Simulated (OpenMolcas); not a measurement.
# Ar⁺: CASSCF terms and fine-structure levels

Wanted: the level scheme of Ar⁺ from active-space wave functions.

Program: OpenMolcas 26.06. Level of theory: state-averaged CASSCF, spin-orbit coupling by RASSI with atomic mean-field integrals. These are calculated values, not measurements, unless marked.

3 further runs of the same task are left out: 3 set aside as unsound or not needed.

### Step 1. Starting point

```
Species                           : Ar⁺ (argon, Z = 18, 17 electrons)
Basis                             : ANO-L-VQZP [6s5p3d2f], 50 functions
Scalar Hamiltonian                : non-relativistic, point nucleus
Inactive shells                   : 1s 2s 2p 3s
Active space                      : 5 electrons in 3 orbitals (3p)
Some configurations of this space : 3s² 3p⁵
Orbitals                          : optimised for each spin and parity, averaged over all roots
```

The outer shells:

3s2 3p5
```
3s [↑↓]
3p [↑↓][↑↓][↑ ]
```

Each step is its own input file, run in one work folder so that later steps find the files of earlier ones. Labels, J, g values, rates, χT and fits are worked out afterwards by a script from the matrices that RASSI stores.

### Step 2. Basis and integrals

File a.inp:

```
&GATEWAY
Coord
1

Ar 0.0 0.0 0.0
Basis=ANO-L-VQZP
Group=XYZ
NoMove
AngMom=0.0 0.0 0.0
AMFI
&SEWARD
```

Run with:

```console
$ OMP_NUM_THREADS=1 MOLCAS_MEM=2252 MOLCAS_PROJECT=a pymolcas a.inp > a.log
```

Standard output:

```text
Basis set label: AR.ANO-L...6S5P3D2F.

      Electronic valence basis set:
      ------------------
      Associated Effective Charge  18.000000 au
      Associated Actual Charge     18.000000 au
      Nuclear Model: Point charge

      Shell  nPrim  nBasis  Cartesian Spherical Contaminant
         s      17       6        X
         p      12       5        X
         d       5       3                 X
         f       4       2                 X
                  Atomic mean-field integrals
```

### Step 3. Reference wave functions, doublets of odd parity, 3 roots

File a.inp:

```
&RASSCF
FileOrb=start.orb
Symmetry=2
Spin=2
nActEl=5 0 0
Inactive=3 3
Ras2=0 3
CIRoot=3 3 1
SDav=3
CIMx=300
Iter=120 100
PrWF=0.3
OrbListing=Nothing
MaxOrb=0
Atom
>>> COPY $Project.JobIph JOB001
```

start.orb holds the contracted functions of the basis, ordered by shell, or the orbitals of the step before.

Standard output:

```text
Wave function specifications:
      -----------------------------

      Number of closed shell electrons          12
      Number of electrons in active shells       5
      Max number of holes in RAS1 space          0
      Max nr of electrons in RAS3 space          0
      Number of inactive orbitals                6
      Number of active orbitals                  3
      Number of secondary orbitals              41
      Spin quantum number                      0.5
      State symmetry                             2
Orbital specifications:
      -----------------------

      Symmetry species                           1   2
                                                ag  au
      Frozen orbitals                            0   0
      Inactive orbitals                          3   3
      Active orbitals                            0   3
      RAS1 orbitals                              0   0
      RAS2 orbitals                              0   3
      RAS3 orbitals                              0   0
      Secondary orbitals                        18  23
      Deleted orbitals                           0   0
      Number of basis functions                 21  29
      Number of CSFs                             3
      Number of root(s) required                 3
      Iter CI   SX   CI       RASSCF       Energy    max ROT     max BLB   max BLB  Level Ln srch  Step   QN
          iter iter root      energy       change     param      element    value   shift minimum  type update
 Nr of preliminary CI iterations:   1
        1   1    9    0  -526.22687131    0.00E+00  -7.87E-02    5   8 2  1.83E-01*  0.00   0.00    SX    NO
        2   1    9    0  -526.27101898   -4.41E-02*  8.03E-03    3   5 1  3.92E-02*  0.00   0.00    SX    NO
        3   1    9    0  -526.27235617   -1.34E-03*  2.65E-03    3  12 2  7.69E-03*  0.00   0.00    SX    NO
        4   1    9    0  -526.27241946   -6.33E-05*  4.82E-04    3  12 2 -1.68E-03*  0.00   0.00    SX    NO
        5   1    8    0  -526.27242271   -3.25E-06*  1.06E-04    1  10 2  4.11E-04*  0.00   0.82    QN   YES
        6   1    6    0  -526.27242289   -1.82E-07*  4.42E-06    3   5 1  2.26E-05   0.00   1.01    QN   YES
        7   1    4    0  -526.27242289   -2.09E-10  -7.84E-07    3   5 1  3.62E-06   0.00   1.17    QN   YES
      Convergence after  7 iterations
        8   1    4    0  -526.27242289   -5.00E-12  -7.84E-07    3   4 1 -1.65E-07   0.00   1.17    QN   YES
      Natural orbitals and occupation numbers for root  1
      sym 2:   2.000000   1.000000   2.000000
      Natural orbitals and occupation numbers for root  2
      sym 2:   1.000000   2.000000   2.000000
      Natural orbitals and occupation numbers for root  3
      sym 2:   2.000000   2.000000   1.000000
::    RASSCF root number  1 Total energy:   -526.27242289
::    RASSCF root number  2 Total energy:   -526.27242289
::    RASSCF root number  3 Total energy:   -526.27242289
```

### Step 4. RASSI: spin-orbit coupling between the states

File a.inp:

```
&RASSI
NrOfJobIphs=1 3
1 2 3
IphNames
JOB001
EJob
SpinOrbit
DIPRint=1.0
SOCoupling=1000.0
Subsets=2
MEES
Property=10
'ANGMOM' 1 'ANGMOM' 2 'ANGMOM' 3 'MLTPL  1' 1 'MLTPL  1' 2 'MLTPL  1' 3
'AMFI' 1 'AMFI' 2 'AMFI' 3 'MLTPL  2' 6
SOProperty=3
'ANGMOM' 1 'ANGMOM' 2 'ANGMOM' 3
```

Run with:

```console
$ OMP_NUM_THREADS=1 MOLCAS_MEM=2252 MOLCAS_PROJECT=a pymolcas a.inp > a.log
```

Standard output:

```text
SPIN-FREE ENERGIES:
  (Shifted by EMIN (a.u.) =       -526.2724228943)

 SF State       Relative EMIN(au)   Rel lowest level(eV)    D:o, cm**(-1)      L_eff

     1             0.0000000000        0.0000000000              0.0000         1.0
     2             0.0000000000        0.0000000000              0.0000         1.0
     3             0.0000000000        0.0000000000              0.0000         1.0
     Dipole printing threshold changed to   1.00000000E+00
Eigenvalues of complex Hamiltonian:
   -----------------------------------
  (Shifted by EMIN (a.u.) =       -526.2724228943)

 SO State       Relative EMIN(au)   Rel lowest level(eV)    D:o, cm**(-1)     J-value

     1            -0.0020607993        0.0000000000              0.0000         1.4
     2            -0.0020607993        0.0000000000              0.0000         1.4
     3            -0.0020607993        0.0000000000              0.0000         0.8
     4            -0.0020607993        0.0000000000              0.0000         0.8
     5             0.0041215985        0.1682316145           1356.8795         0.4
     6             0.0041215985        0.1682316145           1356.8795         0.4
Weights of the five most important spin-orbit-free states for each spin-orbit state.

 SO State  Total energy (au)           Spin-free states, spin, and weights
 -------------------------------------------------------------------------------------------------------
    1        -0.002061       3 0.5  0.6667    2 0.5  0.1667    1 0.5  0.1667
    2        -0.002061       3 0.5  0.6667    2 0.5  0.1667    1 0.5  0.1667
    3        -0.002061       2 0.5  0.5000    1 0.5  0.5000    3 0.5  0.0000
    4        -0.002061       2 0.5  0.5000    1 0.5  0.5000    3 0.5  0.0000
    5         0.004122       2 0.5  0.3333    1 0.5  0.3333    3 0.5  0.3333
    6         0.004122       2 0.5  0.3333    1 0.5  0.3333    3 0.5  0.3333
 -------------------------------------------------------------------------------------------------------
```

These steps took 1.3 s in all on 1 thread of Intel Xeon Platinum 8375C at 2.90GHz (Ice Lake), shared host.

The roots that group into whole terms:

```
configuration  term  E (cm⁻¹)
      3s² 3p⁵   ²P°       0.0
```

Levels with spin-orbit coupling, from the RASSI matrices grouped by J:

```json
{"Configuration": "3s² 3p⁵", "Term": "²P°", "J": "3/2", "E (cm⁻¹)": "0.0", "g": "1.334", "Leading %": "100"}
{"Configuration": "3s² 3p⁵", "Term": "²P°", "J": "1/2", "E (cm⁻¹)": "1357", "g": "0.666", "Leading %": "100"}
```

Orbitals of the lowest block:

```csv
shell,space,energy (hartree),mean occupation,⟨r²⟩ (bohr²)
1s,inactive,-119.1321,2.000,0.00996
2s,inactive,-12.8360,2.000,0.201
2p,inactive,-10.0835,6.000,0.175
3s,inactive,-1.7115,2.000,2.20
3p,RAS2,,5.000,2.87
```

### Step 5. Summary of results

| quantity | value |
| --- | --- |
| method | CASSCF |
| lowest level | 3s² 3p⁵ ²P°_3/2, 100 % of that term, g = 1.334 |
| ground level listed by NIST | 2P°3/2 |
| first excited level | 3s² 3p⁵ ²P°_1/2 at 1357 cm⁻¹ |
| spin-orbit lowering of the lowest level | 452 cm⁻¹ |

What this shows: The multiplet ²P° is inverted. Only the configurations of the active space and the roots asked for are present. Levels of other configurations are missing from the list.
